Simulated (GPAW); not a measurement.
Crystal: Sn3Te.

```xyz
4
Lattice="4.8656 0.0000 0.0000 0.0000 4.8656 0.0000 0.0000 0.0000 4.8656" Properties=species:S:1:pos:R:3 pbc="T T T"
Te    0.0000    0.0000    0.0000
Sn    0.0000    2.4328    2.4328
Sn    2.4328    0.0000    2.4328
Sn    2.4328    2.4328    0.0000
```

The cell comes from a database or a generator and needn't be the stable form of this composition.

| Property | Result |
| --- | --- |
| Program | GPAW 26.7.0 |
| Task | relaxation of cell and atoms |
| Functional | PBEsol |
| Dispersion | D3 |
| Potentials or basis | PAW data sets generated in the run's folder for this functional |
| Cutoff | 600 eV |
| Basis | pw |
| k mesh | 6 × 6 × 6 |
| Occupations | fermi-dirac, width 0.05 eV |
| Spin | no spin polarisation |

At the start: pressure -3.5 GPa; volume 28.80 Å³/atom.

Question: Where does the relaxation end?

Answer: Over 4 steps the energy falls by 25.3 meV/atom and the volume is 26.60 Å³/atom (-7.6 %); space group Pm-3m (No. 221, to 0.05 Å).

The path:
| step | energy change (eV) | largest force (eV/Å) | pressure (GPa) | volume (Å³) |
| --- | --- | --- | --- | --- |
| 1 | 0.0000 | 0.0000 | -3.51 | 115.19 |
| 2 | -0.0162 | 0.0000 | -3.25 | 114.41 |
| 3 | -0.1006 | 0.0000 | 0.33 | 105.67 |
| 4 | -0.1013 | 0.0000 | -0.03 | 106.40 |

Final structure:
```cif
data_structure
_symmetry_space_group_name_H-M 'P 1'
_symmetry_Int_Tables_number 1
_cell_length_a 4.7385
_cell_length_b 4.7385
_cell_length_c 4.7385
_cell_angle_alpha 90.000
_cell_angle_beta 90.000
_cell_angle_gamma 90.000
_cell_volume 106.40
loop_
_atom_site_label
_atom_site_type_symbol
_atom_site_fract_x
_atom_site_fract_y
_atom_site_fract_z
_atom_site_occupancy
Te1 Te 0.00000 0.00000 0.00000 1
Sn1 Sn 0.00000 0.50000 0.50000 1
Sn2 Sn 0.50000 0.00000 0.50000 1
Sn3 Sn 0.50000 0.50000 0.00000 1
```

Caveat: the real-space grid changes only in steps as the cell moves; pairwise dispersion overbinds metals, which lowers pressure and volume.

Cost: the PBEsol+D3 cell relaxation behind this (4 atoms in its input) needed 2.5 min on one thread of Arm Neoverse V2. The host was shared with other jobs, which can slow a run.
